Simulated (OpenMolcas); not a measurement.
# Mn²⁺ among point charges: CASSCF and CASPT2 levels and susceptibility

Aim: the splitting of the states of Mn²⁺ in the field of 6 point charges, its lowest levels with spin-orbit coupling and its magnetic susceptibility.

Program: OpenMolcas 26.06. Level of theory: state-averaged CASSCF and CASPT2, spin-orbit coupling by RASSI with atomic mean-field integrals. These are calculated values, not measurements, unless marked.

**1. The atom as given**

```
Species                           : Mn²⁺ (manganese, Z = 25, 23 electrons)
Basis                             : ANO-RCC-VDZP [5s4p2d1f], 34 functions
Scalar Hamiltonian                : DKH2, point nucleus
Inactive shells                   : 1s 2s 2p 3s 3p
Active space                      : 5 electrons in 5 orbitals (3d)
Some configurations of this space : 3d⁵
Orbitals                          : optimised for each spin and parity, averaged over all roots
```

The outer shells:

3d5
```
3d [↑ ][↑ ][↑ ][↑ ][↑ ]
```

The ion sits among 6 point charges of -1.43 e arranged as an octahedron (Oh), 2.09 Å from the ion.

The work runs as a chain of OpenMolcas steps in one folder; each step below is one input file. Labels, J, g values, rates, χT and fits are worked out afterwards by a script from the matrices that RASSI stores. The input lists half of the charges; inversion (Group=XYZ) makes the rest.

**2. One- and two-electron integrals**

a.inp

```
&GATEWAY
Coord
1

Mn 0.0 0.0 0.0
Basis=ANO-RCC-VDZP
Group=XYZ
NoMove
AngMom=0.0 0.0 0.0
AMFI
XField
3 Angstrom 0
2.090000 0.000000 0.000000 -1.430000
0.000000 2.090000 0.000000 -1.430000
0.000000 0.000000 2.090000 -1.430000
&SEWARD
```

Run with:

```bash
$ OMP_NUM_THREADS=1 MOLCAS_MEM=1689 MOLCAS_PROJECT=a pymolcas a.inp > a.log
```

What it wrote:

```text
Basis set label: MN.ANO-RCC...5S4P2D1F.

      Electronic valence basis set:
      ------------------
      Associated Effective Charge  25.000000 au
      Associated Actual Charge     25.000000 au
      Nuclear Model: Point charge

      Shell  nPrim  nBasis  Cartesian Spherical Contaminant
         s      21       5        X
         p      15       4        X
         d      10       2                 X
         f       6       1                 X
                  Relativistic Douglas-Kroll-Hess integrals:
                    - DKH order of Hamiltonian: 2
                    - DKH order of Properties : 0
                  Atomic mean-field integrals
```

**3. Reference wave functions, sextets of even parity, 1 root**

a.inp

```
&RASSCF
FileOrb=start.orb
Symmetry=1
Spin=6
nActEl=5 0 0
Inactive=3 6
Ras2=5 0
CIRoot=1 1 1
SDav=1
CIMx=300
Iter=120 100
PrWF=0.3
OrbListing=Nothing
MaxOrb=0
>>> COPY $Project.JobIph JOB001
```

start.orb holds the contracted functions of the basis, ordered by shell, or the orbitals of the step before.

What it wrote (excerpt; [...] marks lines left out):

```text
[...]
      Number of active orbitals                  5
[...]
      Spin quantum number                      2.5
[...]
      Active orbitals                            5   0
[...]
      Number of CSFs                             1
      Number of root(s) required                 1
[...]
      Convergence after  9 iterations
[...]
      Natural orbitals and occupation numbers for root  1
      sym 1:   1.000000   1.000000   1.000000   1.000000   1.000000
::    RASSCF root number  1 Total energy:  -1160.94976843
```

**4. Reference wave functions, quartets of even parity, 24 roots**

a.inp

```
&RASSCF
FileOrb=start.orb
Symmetry=1
Spin=4
nActEl=5 0 0
Inactive=3 6
Ras2=5 0
CIRoot=24 24 1
SDav=24
CIMx=300
Iter=120 100
PrWF=0.3
OrbListing=Nothing
MaxOrb=0
>>> COPY $Project.JobIph JOB002
```

Run with:

```bash
$ OMP_NUM_THREADS=1 MOLCAS_MEM=1689 MOLCAS_PROJECT=a pymolcas a.inp > a.log
```

What it wrote (excerpt; [...] marks lines left out):

```text
[...]
      Number of active orbitals                  5
[...]
      Spin quantum number                      1.5
[...]
      Active orbitals                            5   0
[...]
      Number of CSFs                            24
      Number of root(s) required                24
[...]
      Convergence after  7 iterations
[...]
      Natural orbitals and occupation numbers for root  1
      sym 1:   1.147339   1.623646   0.362075   1.019757   0.847183
      Natural orbitals and occupation numbers for root  2
      sym 1:   1.274805   1.004041   0.728509   1.512856   0.479788
      Natural orbitals and occupation numbers for root  3
      sym 1:   1.266793   1.517860   0.738313   1.006982   0.470052
::    RASSCF root number  1 Total energy:  -1160.81286869
::    RASSCF root number  2 Total energy:  -1160.81286869
::    RASSCF root number  3 Total energy:  -1160.81286869
[...]
::    RASSCF root number 21 Total energy:  -1160.70289445
::    RASSCF root number 22 Total energy:  -1160.70289445
::    RASSCF root number 23 Total energy:  -1160.70289445
::    RASSCF root number 24 Total energy:  -1160.70288392
```

**5. Reference wave functions, doublets of even parity, 75 roots**

a.inp

```
&RASSCF
FileOrb=start.orb
Symmetry=1
Spin=2
nActEl=5 0 0
Inactive=3 6
Ras2=5 0
CIRoot=75 75 1
SDav=75
CIMx=300
Iter=120 100
PrWF=0.3
OrbListing=Nothing
MaxOrb=0
>>> COPY $Project.JobIph JOB003
```

Run with:

```bash
$ OMP_NUM_THREADS=1 MOLCAS_MEM=1689 MOLCAS_PROJECT=a pymolcas a.inp > a.log
```

What it wrote (excerpt; [...] marks lines left out):

```text
[...]
      Number of active orbitals                  5
[...]
      Spin quantum number                      0.5
[...]
      Active orbitals                            5   0
[...]
      Number of CSFs                            75
      Number of root(s) required                75
[...]
      Convergence after  7 iterations
[...]
      Natural orbitals and occupation numbers for root  1
      sym 1:   1.027791   1.620866   0.375008   1.641502   0.334833
      Natural orbitals and occupation numbers for root  2
      sym 1:   1.629389   1.621147   0.323103   1.033986   0.392374
      Natural orbitals and occupation numbers for root  3
      sym 1:   1.649374   1.008010   0.337824   1.643604   0.361189
::    RASSCF root number  1 Total energy:  -1160.75415154
::    RASSCF root number  2 Total energy:  -1160.75415154
::    RASSCF root number  3 Total energy:  -1160.75415154
[...]
::    RASSCF root number 27 Total energy:  -1160.69973162
::    RASSCF root number 28 Total energy:  -1160.69973162
::    RASSCF root number 29 Total energy:  -1160.69680791
::    RASSCF root number 30 Total energy:  -1160.69680791
```

**6. RASSI: spin-orbit coupling between the states**

a.inp

```
&RASSI
NrOfJobIphs=3 1 24 75
1
1 2 3 4 5 6 7 8 9 10 11 12 13 14 15 16 17 18 19 20 21 22 23 24
1 2 3 4 5 6 7 8 9 10 11 12 13 14 15 16 17 18 19 20 21 22 23 24 25 26 27
28 29 30 31 32 33 34 35 36 37 38 39 40 41 42 43 44 45 46 47 48 49 50 51
52 53 54 55 56 57 58 59 60 61 62 63 64 65 66 67 68 69 70 71 72 73 74 75
IphNames
JOB001
JOB002
JOB003
EJob
SpinOrbit
DIPRint=1.0
SOCoupling=1000.0
Subsets=2
Property=9
'ANGMOM' 1 'ANGMOM' 2 'ANGMOM' 3 'MLTPL  1' 1 'MLTPL  1' 2 'MLTPL  1' 3
'AMFI' 1 'AMFI' 2 'AMFI' 3
SOProperty=3
'ANGMOM' 1 'ANGMOM' 2 'ANGMOM' 3
```

What it wrote (excerpt; [...] marks lines left out):

```text
SPIN-FREE ENERGIES:
  (Shifted by EMIN (a.u.) =      -1160.9497684264)
 SF State       Relative EMIN(au)   Rel lowest level(eV)    D:o, cm**(-1)      L_eff
     1             0.0000000000        0.0000000000              0.0000         0.0
     2             0.1368997408        3.7252317228          30046.0201         3.6
     3             0.1368997408        3.7252317228          30046.0201         3.6
     4             0.1368997408        3.7252317228          30046.0201         3.6
     5             0.1428190068        3.8863031579          31345.1489         4.0
     6             0.1428190068        3.8863031579          31345.1489         4.0
     7             0.1428190068        3.8863031579          31345.1489         4.0
     8             0.1445586267        3.9336406261          31726.9513         4.0
     9             0.1445586267        3.9336406261          31726.9513         4.0
    10             0.1451739964        3.9503856901          31862.0094         4.0
[...]
Eigenvalues of complex Hamiltonian:
   -----------------------------------
  (Shifted by EMIN (a.u.) =      -1160.9497684264)
 SO State       Relative EMIN(au)   Rel lowest level(eV)    D:o, cm**(-1)     J-value
     1            -0.0000692135        0.0000000000              0.0000         2.0
     2            -0.0000692135        0.0000000000              0.0000         2.0
     3            -0.0000692125        0.0000000287              0.0002         1.8
     4            -0.0000692125        0.0000000287              0.0002         1.9
     5            -0.0000692125        0.0000000287              0.0002         2.1
     6            -0.0000692125        0.0000000287              0.0002         2.1
     7             0.1366880498        3.7213547150          30014.7500         3.3
     8             0.1366880498        3.7213547150          30014.7500         3.3
     9             0.1367293662        3.7224789914          30023.8179         3.4
    10             0.1367293662        3.7224789914          30023.8179         3.3
    11             0.1367293662        3.7224789914          30023.8179         3.3
[...]
```

These steps took 26 s in all on 1 thread, shared host.

States without spin-orbit coupling:

| state | degeneracy | E (cm-1) | free-ion L (%) |
| --- | --- | --- | --- |
| 6A1 | 1 | 0 | S (100) |
| 4T1 | 3 | 30046 | G (79) |
| 4T2 | 3 | 31345 | G (99) |
| 4E | 2 | 31727 | G (100) |
| 4A1 | 1 | 31862 | G (100) |
| 4T1 | 3 | 38293 | P (79) |
| 4T2 | 3 | 38817 | D (96) |
| 4E | 2 | 39670 | D (100) |
| 2T2 | 3 | 42933 | I (75) |
| 2A2 | 1 | 43736 | I (86) |
| 2T1 | 3 | 44135 | I (90) |
| 2T2 | 3 | 44321 | I (91) |
| 2E | 2 | 44679 | I (97) |
| 2A1 | 1 | 45253 | I (100) |
| 2T2 | 3 | 48781 | D (54) |
| 2E | 2 | 50051 | D (83) |
| 2T1 | 3 | 51733 | F (82) |
| 4T1 | 3 | 52756 | F (99) |
| 2A2 | 1 | 53033 | F (86) |
| 2T2 | 3 | 53222 | F (41) |
| 4T2 | 3 | 54183 | F (95) |
| 4A2 | 1 | 54185 | F (100) |
| 2T1 | 3 | 54877 | H (85) |
| 2E | 2 | 55518 | H (51) |

With spin-orbit coupling:

```csv
E (cm-1),Degeneracy,Label,2S+1,g
0.0,6,,6,
30015,2,Γ7,4,2.32 2.32 2.32
30024,4,Γ8,4,
30051,4,Γ8,4,
30079,2,Γ6,4,2.91 2.91 2.91
31274,2,Γ7,4,1.72 1.72 1.72
31320,4,Γ8,4,
31381,2,Γ6,4,3.91 3.91 3.91
31384,4,Γ8,4,
31723,2,Γ7,4,2.12 2.12 2.12
31727,4,Γ8,4,
31731,2,Γ6,4,1.72 1.72 1.72
31861,4,Γ8,4,
38014,4,Γ8,4,
38135,2,Γ7,4,2.44 2.44 2.44
38150,4,Γ8,4,
38255,2,Γ6,4,2.37 2.37 2.37
38776,2,Γ6,4,1.38 1.38 1.38
38909,4,Γ8,4,
38990,2,Γ7,4,4.10 4.10 4.10
39027,4,Γ8,4,
39693,2,Γ6,4,1.62 1.62 1.62
39744,4,Γ8,4,
39778,2,Γ7,4,2.28 2.28 2.28
```

The table of states holds 24 of 43 computed; the rest, higher up, is left out. Principal g values are given for doublets only; a zero marks a field direction without first-order Zeeman splitting.

Powder χT (cm³ K/mol): 4.39 at 2 K, 4.39 at 5 K, 4.39 at 10 K, 4.39 at 20 K, 4.39 at 50 K, 4.39 at 100 K, 4.39 at 150 K, 4.39 at 200 K, 4.39 at 250 K, 4.39 at 300 K.

A ligand-field fit to the states below 45000 cm-1 gives 10Dq = 3614 cm-1, B = 1106 cm-1 and C = 4114 cm-1 (C/B = 3.72), with a deviation of 129 cm-1.

(Part 1 of 2 ends here.)
